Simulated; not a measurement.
# Hf (P6/mmm): from the listed cell to zero pressure, part 2 of 2

Where does the pressure of Hf (P6/mmm) vanish?

DFT r²SCAN, scalar-relativistic, plane waves, PAW. The steps go on from the part before.

## 3. Another level, run 2

Input file input.yaml:

```yaml
crystal:
  lattice:
    - [4.9874550189, 0.0, 0.0]
    - [-2.4937275094, 4.3192627466, 0.0]
    - [0.0, 0.0, 3.1126720027]
  atoms:
    - { symbol: Hf, position: [0.6666666667, 0.3333333333, 0.5] }
    - { symbol: Hf, position: [0.3333333333, 0.6666666667, 0.5] }
    - { symbol: Hf, position: [0.0, 0.0, 0.0] }
basis:
  ecutwfc: 500
  ecutrho_ratio: 4
kpoints:
  mp_grid: { grid: [10, 10, 12] }
hamiltonian:
  xc: r2scan
scf:
  occupations: { method: gaussian, width: 0.05 }
output:
  forces: true
  stress: true
  eigenvalues: true
relax:
  f_tol: 0.02
  max_steps: 40
  cell: { stress_tol: 0.2, fix: [volume] }
```

The run is started by

```sh
$ dft run input.yaml --threads 2 --pin off --max-ram 5120MiB --backend cpu --events-out ev --progress --plain --runs-dir out
```

Standard output:

```text
Warning: RAYON_NUM_THREADS=2 ignored (pool sized by the plan → 2); use --threads N
Engine: dft, x86_64-unknown-linux-gnu
Pseudopotentials: kind: paw
Pseudopotential: Hf, paw, valence charge 26, recommended cutoff 500 eV (meta_gga), Hf.paw
Functional definition: r2SCAN
  parameter k0 = 0.174
  parameter k1 = 0.065
  parameter a1 = 4.9479
  exchange = r2scan_x(k0 = k0, k1 = k1, a1 = a1)
  correlation = r2scan_c
Crystal: 3 atoms, lattice volume = 67.054 Å³
Basis set: ecut = 500 eV, 1721 PW (Γ), exchange–correlation on 160×160×96 points (64 copies of the dense FFT grid, shifted against one another)
Bands: 47, of which v1, the nominal top of the filled ones, is band 39 counted from 1 (38 counted from 0)
Symmetry: 24 space group operations
Space group: P6/mmm (ITA 191), of the structure as read, at distance tolerance 4.1e-5 Å
k-points: 98 of 1200
Non-local potential: Hf, projectors of the file, l = 0: 3, l = 1: 2, l = 2: 2, l = 3: 3
PAW form: soft (Blöchl's): semilocal exchange-correlation on the pseudo side does not see the compensation charge
PAW frozen core: Hf, regenerated for the run's functional (the file was generated under x = pbe(κ = 0.804, μ = 0.2195149727645171), c = pbe(β = 0.06672455060314922))
PAW one-centre angular grid: Hf, 974 points (default); XC on 160 Gauss nodes
Initial density: superposition of atomic densities (neutral atoms: chi_scale 0, normalization atom), corrected by the library's trained network
Initial wavefunctions: pseudopotential atomic-orbital guess
Functional: x = r2scan, c = r2scan; τ floored in thin density (d = 2e-4 eV/Å³)
SCF iter   1: F=—  HF=-47199.089248 eV  |F-HF|=—  |Δ(HF+E_count)|=         —  Δρ=1.24e-2  dr2=2.05e-1  dr2_τ=6.18e-2  ethr=1.77e-3  ⟨swp⟩=4.2  Hψ=13445  notcnv=0  defer=5
preconditioner: auto → Kerker (q_TF=auto, 2.798 Å⁻¹)  [metal: Δε(μ)=0.033 eV  Ē_g=18.104 eV  σ=0.050 eV  W_gap=0.33  n_scr=26 (ndim 8)  ℏωp=38.5 eV  f_vac=0.000  D(μ)=2.27/eV (n_scr^D=8)]
SCF iter   2: F=—  HF=-47199.077756 eV  |F-HF|=—  |Δ(HF+E_count)|=   1.15e-2  Δρ=5.17e-3  dr2=2.17e-2  dr2_τ=5.77e-3  ethr=2.63e-4  ⟨swp⟩=2.0  Hψ=8563  notcnv=0  defer=261
SCF iter   3: F=—  HF=-47199.078971 eV  |F-HF|=—  |Δ(HF+E_count)|=   1.22e-3  Δρ=3.72e-3  dr2=1.11e-2  dr2_τ=4.72e-4  ethr=2.78e-5  ⟨swp⟩=2.0  Hψ=5717  notcnv=0  defer=261
SCF iter   4: F=—  HF=-47199.080275 eV  |F-HF|=—  |Δ(HF+E_count)|=   1.30e-3  Δρ=1.45e-3  dr2=1.44e-3  dr2_τ=8.07e-5  ethr=1.42e-5  ⟨swp⟩=2.0  Hψ=6830  notcnv=0  defer=261
SCF iter   5: F=—  HF=-47199.080647 eV  |F-HF|=—  |Δ(HF+E_count)|=   3.72e-4  Δρ=5.06e-4  dr2=2.04e-4  dr2_τ=3.22e-5  ethr=1.85e-6  ⟨swp⟩=2.0  Hψ=7003  notcnv=0  defer=261
SCF iter   6: F=—  HF=-47199.080482 eV  |F-HF|=—  |Δ(HF+E_count)|=   1.65e-4  Δρ=2.01e-4  dr2=3.48e-5  dr2_τ=2.05e-6  ethr=2.62e-7  ⟨swp⟩=2.1  Hψ=8190  notcnv=0  defer=261
SCF iter   7: F=—  HF=-47199.080484 eV  |F-HF|=—  |Δ(HF+E_count)|=   1.31e-6  Δρ=5.97e-5  dr2=4.30e-6  dr2_τ=1.01e-6  ethr=4.47e-8  ⟨swp⟩=2.0  Hψ=8179  notcnv=0  defer=261
SCF iter   8: F=—  HF=-47199.080484 eV  |F-HF|=—  |Δ(HF+E_count)|=   9.67e-8  Δρ=1.95e-5  dr2=3.82e-7  dr2_τ=3.18e-8  ethr=5.51e-9  ⟨swp⟩=2.0  Hψ=8173  notcnv=0  defer=261
SCF iter   9: F=-47199.080484 eV  HF=-47199.080484 eV  |F-HF|=1.85e-8  |Δ(HF+E_count)|=   8.91e-9  Δρ=4.75e-6  dr2=2.95e-8  dr2_τ=1.74e-9  ethr=1.28e-10  ⟨swp⟩=9.0  Hψ=19578  notcnv=0
SCF 1 converged in 9 iterations: F = -47199.080484 eV  dr2 = 2.95e-8
relax step   1: F+E_penalty+E_count = -47199.08048368 eV  Δ(F+E_penalty+E_count) = +0.000e0 eV  max|allowed force component| = 2.344e-16 eV/Å  Δτ_max = 0.0000 Å  P = -1.511 GPa  Ω = 67.054 Å³  fix = [volume]  reactions: volume -1.511 GPa  (9 SCF iters, dr2 threshold 1.00e-7 eV, accepted)
[... 13 lines left out ...]
relax step   2: F+E_penalty+E_count = -47199.08034345 eV  Δ(F+E_penalty+E_count) = +1.402e-4 eV  max|allowed force component| = 2.405e-16 eV/Å  Δτ_max = 0.0000 Å  P = -1.464 GPa  Ω = 67.054 Å³  energy of the carried Pulay correction = +8.424e-6 eV  fix = [volume]  (6 SCF iters, dr2 threshold 3.00e-7 eV, rejected (line search))
[... 13 lines left out ...]
relax step   3: F+E_penalty+E_count = -47199.08109063 eV  Δ(F+E_penalty+E_count) = -6.070e-4 eV  max|allowed force component| = 1.604e-16 eV/Å  Δτ_max = 0.0000 Å  P = -1.491 GPa  Ω = 67.054 Å³  energy of the carried Pulay correction = +3.976e-6 eV  fix = [volume]  reactions: volume -1.491 GPa  (9 SCF iters, accepted)
[... 7 lines left out ...]
relax step   4: F+E_penalty+E_count = -47199.08108741 eV  Δ(F+E_penalty+E_count) = +3.220e-6 eV  max|allowed force component| = 1.665e-16 eV/Å  Δτ_max = 0.0000 Å  P = -1.491 GPa  Ω = 67.054 Å³  fix = [volume]  reactions: volume -1.491 GPa  stress off target by 2.15e-3 GPa on what of the cell is left free  SCF on the basis re-selected at this cell (its energy is not comparable with the rows above)  (3 SCF iters)
basis re-selected at this cell: Δ(F+E_penalty+E_count) = +3.220e-6 eV, ΔP = +0.000 GPa vs the last step (what re-selecting the basis moved, of the pressure what is left beyond the Pulay correction that the steps carried, after the strain that the cell walked since its last selection, with what the two solves' SCF thresholds leave and, on support functions, any second-order correction that the steps lacked; it is no measure of the basis error at this ecutwfc). This SCF's stress stands 2.15e-3 GPa from its target on what of the cell is left free (relax.cell.stress_tol is 2.00e-1 GPa) and its largest allowed force component is 1.67e-16 eV/Å (relax.f_tol is 2.00e-2 eV/Å): within both
SCF converged after 3 iterations
Free energy (F): -47199.081087 eV
Harris-Foulkes:  -47199.081087 eV  (|F-HF|=3.64e-11)
Internal energy: -47199.077962 eV  (E = F + TS)
E sigma→0 (E₀):  -47199.079525 eV
Entropy (-TS):   -0.003125 eV (-1.042 meV/atom)
Fermi energy:    19.678862 eV
--- Per-component energies (eV) ---
  E_band       = 57.387910
  E_kinetic    = 1272.867162
  E_local      = -15258.188943  (includes V_loc(G=0)·N_el)
  E_nonlocal   = -3746.498593
  E_hartree    = 7181.360855
  E_xc         = -849.815843
  E_vxc        = -879.531463  (∫ρ·V_xc dr)
  E_paw        = -20856.246211  (= ΣΔE_a)
  E_vpaw       = 4262.614887  (= ΣTr[D̂ρ^β])
  E_aug_tail   = -0.000003  (compensation charges beyond the density's cutoff)
  E_vtau       = 43.403684  (kinetic-family band-sum trace: ∫τ·v_τ [+ j·A + Jᵃ·Aᵃ] dr)
  E_ewald      = -14943.520951
  E_core_change = 0.964566  (= ΣΔE_core)
  E_smearing   = -0.003125  (= −TS)
  E_closure    = 0.000000  (closes the sum)
  Σ components = -47199.081087   (vs F -47199.081087, Δ=0.00e0)
--- Forces (eV/Å), atoms counted from 1 ---
  atom   1  Hf    -0.00000000    -0.00000000    -0.00000000
  atom   2  Hf     0.00000000     0.00000000     0.00000000
  atom   3  Hf    -0.00000000    -0.00000000     0.00000000
  max |Σ_I F_I| component: 3.70e-17 eV/Å
--- Stress (GPa, compression-positive) ---
       -1.489913       0.000000      -0.000000
       -0.000000      -1.489913      -0.000000
       -0.000000      -0.000000      -1.493140
  P = ⅓ Tr σ = -1.4910 GPa (-14.910 kbar)
--- Band table (eV; the first three rows and the last of 98) ---
  k-point 0: bands = ["-44.0563", "-43.7995", "-43.6981", "-12.1542", "-12.1542", "-12.1439", "-12.1439", "-11.7673", "-11.5441", "-11.4531", "-11.4096", "-11.4096", "7.4970", "7.4988", "7.5299", "7.5299", "7.5431", "7.5431", "7.5754", "7.7625", "7.7704", "7.7704", "7.7729", "7.8074", "7.8074", "7.8090", "7.8090", "7.8139", "7.8226", "7.8226", "7.8529", "7.8670", "7.8676", "12.1196", "17.1421", "18.8704", "18.8704", "18.9514", "18.9514", "19.1394", "20.9682", "22.0016", "22.0016", "22.7513", "22.7513", "22.8068", "22.8068"]
[... 3 lines left out ...]
--- Relaxed structure (3 steps of the walk, 2 accepted, 1 SCFs on fresh bases) ---
  F+E_penalty+E_count = -47199.08108741 eV   max|allowed force component| = 1.665e-16 eV/Å   (the final SCF, on the basis selected at the relaxed cell)
  cell:  # Å, volume = 67.0536 Å³
    - [4.995405182421975, -2.8913451640867335e-11, 0.0]
    - [-2.497702591185948, 4.326147790188326, 0.0]
    - [0.0, 0.0, 3.102772281361088]
  atoms:
    - { symbol: Hf, position: [0.6666666666666665, 0.33333333333333326, 0.5] }
    - { symbol: Hf, position: [0.3333333333333333, 0.6666666666666665, 0.5] }
    - { symbol: Hf, position: [-5.3217768302595495e-36, 6.192961292945176e-37, 0.0] }
```

It took 2.2 min on 2 threads of AMD EPYC (Zen 3), shared host; peak memory 0.76 GiB.

How the relaxation went:

| step | energy from step 1 (meV/atom) | largest force component (eV/Å) | pressure (GPa) | volume (Å³/atom) |
| --- | --- | --- | --- | --- |
| 1 | 0.0 | 0.000 | -1.51 | 22.351 |
| 2 | 0.0 | 0.000 | -1.46 | 22.351 |
| 3 | -0.2 | 0.000 | -1.49 | 22.351 |
| 4 | -0.2 | 0.000 | -1.49 | 22.351 |

Step 1 is the start. Step 2 was tried and not accepted. Step 4 repeats the geometry before it on a plane-wave basis chosen anew for the final cell, which leaves the energy as it was. The run keeps the 24 symmetry operations that it found, so it can't reach a distortion that breaks them.

This gives: volume 22.351 Å³/atom, pressure -1.49 GPa, a metal on this mesh.

## 4. Next volume, run 3

Changes to input.yaml since step 3:

```diff
@@ -2,5 +2,5 @@
   lattice:
-    - [4.9874550189, 0.0, 0.0]
-    - [-2.4937275094, 4.3192627466, 0.0]
-    - [0.0, 0.0, 3.1126720027]
+    - [4.9787987232, 0.0, 0.0]
+    - [-2.4893993616, 4.3117661746, 0.0]
+    - [0.0, 0.0, 3.0924575902]
   atoms:
@@ -23,4 +23,4 @@
 relax:
-  f_tol: 0.02
+  f_tol: 0.01
   max_steps: 40
-  cell: { stress_tol: 0.2, fix: [volume] }
+  cell: { stress_tol: 0.1, fix: [volume] }
```

The run is started by

```sh
$ dft run input.yaml --threads 2 --pin off --max-ram 5120MiB --backend cpu --events-out ev --progress --plain --runs-dir out
```

Standard output (excerpt; [...] marks lines left out):

```text
Warning: RAYON_NUM_THREADS=2 ignored (pool sized by the plan → 2); use --threads N
[...]
[... 3 set-up lines as earlier in the session ...]
[...]
Crystal: 3 atoms, lattice volume = 66.387 Å³
Basis set: ecut = 500 eV, 1697 PW (Γ), exchange–correlation on 160×160×96 points (64 copies of the dense FFT grid, shifted against one another)
Bands: 47, of which v1, the nominal top of the filled ones, is band 39 counted from 1 (38 counted from 0)
[... 2 set-up lines as earlier in the session ...]
k-points: 98 of 1200
[...]
SCF iter   1: F=—  HF=-47199.091610 eV  |F-HF|=—  |Δ(HF+E_count)|=         —  Δρ=1.25e-2  dr2=2.09e-1  dr2_τ=6.14e-2  ethr=1.77e-3  ⟨swp⟩=4.3  Hψ=13459  notcnv=0  defer=3
[...]
--- Forces (eV/Å), atoms counted from 1 ---
  atom   1  Hf     0.00000000    -0.00000000     0.00000000
  atom   2  Hf     0.00000000     0.00000000     0.00000000
  atom   3  Hf     0.00000000    -0.00000000     0.00000000
[...]
--- Stress (GPa, compression-positive) ---
       -0.433180       0.000000      -0.000000
        0.000000      -0.433180      -0.000000
       -0.000000      -0.000000      -0.363517
  P = ⅓ Tr σ = -0.4100 GPa (-4.100 kbar)
--- Band table (eV; the first three rows and the last of 98) ---
[...]
--- Relaxed structure (1 steps of the walk, 1 accepted, 1 SCFs on fresh bases) ---
  F+E_penalty+E_count = -47199.08505735 eV   max|allowed force component| = 4.194e-16 eV/Å   (the final SCF, on the basis selected at the relaxed cell)
  cell:  # Å, volume = 66.3871 Å³
    - [4.978798723188032, 0.0, 0.0]
    - [-2.489399361594016, 4.311766174610364, 0.0]
    - [0.0, 0.0, 3.0924575902]
  atoms:
    - { symbol: Hf, position: [0.6666666666666667, 0.33333333333333337, 0.5] }
    - { symbol: Hf, position: [0.33333333333333337, 0.6666666666666667, 0.5] }
    - { symbol: Hf, position: [0.0, 0.0, 0.0] }
```

Wall time 75 s (2 threads of AMD EPYC (Zen 3), shared host); peak memory 0.75 GiB.

Relaxation path:

| step | energy from step 1 (meV/atom) | largest force component (eV/Å) | pressure (GPa) | volume (Å³/atom) |
| --- | --- | --- | --- | --- |
| 1 | 0.0 | 0.000 | -0.41 | 22.129 |
| 2 | 0.0 | 0.000 | -0.41 | 22.129 |

Step 1 is the start. Step 2 repeats the geometry before it on a plane-wave basis chosen anew for the final cell, which leaves the energy as it was. The run keeps the 24 symmetry operations that it found, so it can't reach a distortion that breaks them.

Read off: volume 22.129 Å³/atom, pressure -0.41 GPa, metallic.

## 5. Next volume, run 4

Changes to input.yaml since step 4:

```diff
@@ -2,5 +2,5 @@
   lattice:
-    - [4.9787987232, 0.0, 0.0]
-    - [-2.4893993616, 4.3117661746, 0.0]
-    - [0.0, 0.0, 3.0924575902]
+    - [4.9727051709, 0.0, 0.0]
+    - [-2.4863525855, 4.3064890036, 0.0]
+    - [0.0, 0.0, 3.0886727311]
   atoms:
```

The run is started by

```sh
$ dft run input.yaml --threads 2 --pin off --max-ram 5120MiB --backend cpu --events-out ev --progress --plain --runs-dir out
```

Standard output (excerpt; [...] marks lines left out):

```text
Warning: RAYON_NUM_THREADS=2 ignored (pool sized by the plan → 2); use --threads N
[...]
[... 3 set-up lines as earlier in the session ...]
[...]
Crystal: 3 atoms, lattice volume = 66.144 Å³
Basis set: ecut = 500 eV, 1697 PW (Γ), exchange–correlation on 160×160×96 points (64 copies of the dense FFT grid, shifted against one another)
Bands: 47, of which v1, the nominal top of the filled ones, is band 39 counted from 1 (38 counted from 0)
[... 2 set-up lines as earlier in the session ...]
k-points: 98 of 1200
[...]
SCF iter   1: F=—  HF=-47199.091191 eV  |F-HF|=—  |Δ(HF+E_count)|=         —  Δρ=1.26e-2  dr2=2.10e-1  dr2_τ=6.13e-2  ethr=1.77e-3  ⟨swp⟩=4.4  Hψ=13490  notcnv=0  defer=4
[...]
--- Forces (eV/Å), atoms counted from 1 ---
  atom   1  Hf    -0.00000000     0.00000000     0.00000000
  atom   2  Hf     0.00000000    -0.00000000     0.00000000
  atom   3  Hf     0.00000000     0.00000000     0.00000000
[...]
--- Stress (GPa, compression-positive) ---
       -0.034713       0.000000       0.000000
        0.000000      -0.034713       0.000000
        0.000000       0.000000       0.063092
  P = ⅓ Tr σ = -0.0021 GPa (-0.021 kbar)
--- Band table (eV; the first three rows and the last of 98) ---
[...]
--- Relaxed structure (1 steps of the walk, 1 accepted, 1 SCFs on fresh bases) ---
  F+E_penalty+E_count = -47199.08537198 eV   max|allowed force component| = 1.789e-16 eV/Å   (the final SCF, on the basis selected at the relaxed cell)
  cell:  # Å, volume = 66.1436 Å³
    - [4.972705170940624, 2.8867470722696637e-11, 0.0]
    - [-2.486352585495312, 4.306489003550386, 0.0]
    - [0.0, 0.0, 3.0886727311]
  atoms:
    - { symbol: Hf, position: [0.6666666666666667, 0.3333333333333333, 0.5] }
    - { symbol: Hf, position: [0.3333333333333333, 0.6666666666666666, 0.5] }
    - { symbol: Hf, position: [0.0, 0.0, 0.0] }
```

It took 74 s on 2 threads of AMD EPYC (Zen 3), shared host; peak memory 0.75 GiB.

The steps of the relaxation:

| step | energy from step 1 (meV/atom) | largest force component (eV/Å) | pressure (GPa) | volume (Å³/atom) |
| --- | --- | --- | --- | --- |
| 1 | 0.0 | 0.000 | 0.00 | 22.048 |
| 2 | 0.0 | 0.000 | 0.00 | 22.048 |

Step 1 is the start. Step 2 repeats the geometry before it on a plane-wave basis chosen anew for the final cell, which leaves the energy as it was.

Read off: volume 22.048 Å³/atom, pressure 0.00 GPa, metallic.

## 6. The runs together

| run | functional | volume (Å³/atom) | pressure (GPa) | energy from the first of its functional (meV/atom) | k mesh |
| --- | --- | --- | --- | --- | --- |
| 1 | PBE | 22.351 | -0.06 | 0.0 | 6×6×6 |
| 2 | r2SCAN | 22.351 | -1.49 | 0.0 | 10×10×12 |
| 3 | r2SCAN | 22.129 | -0.41 | -1.3 | 10×10×12 |
| 4 | r2SCAN | 22.048 | 0.00 | -1.5 | 10×10×12 |

The functional changes along the chain: a cheaper one finds the volume first.

## 7. Outcome

What follows sums up all 2 parts. Changes of volume or cell count from the first structure of part 1.

```
         quantity                                                                       value
           volume                                                              22.048 Å³/atom
         pressure                                                                    0.00 GPa
conventional cell  a = 4.973 Å, b = 4.973 Å, c = 3.089 Å, α = 90.00°, β = 90.00°, γ = 120.00°
  gap on the mesh                                                                none (metal)
```

The volume went from 21.94 to 22.05 Å³/atom (+0.5 %), where 0.00 GPa is left. Spin–orbit coupling is left out, though the cell holds Hf; in elements this heavy it can shift levels and gaps by tenths of an eV.
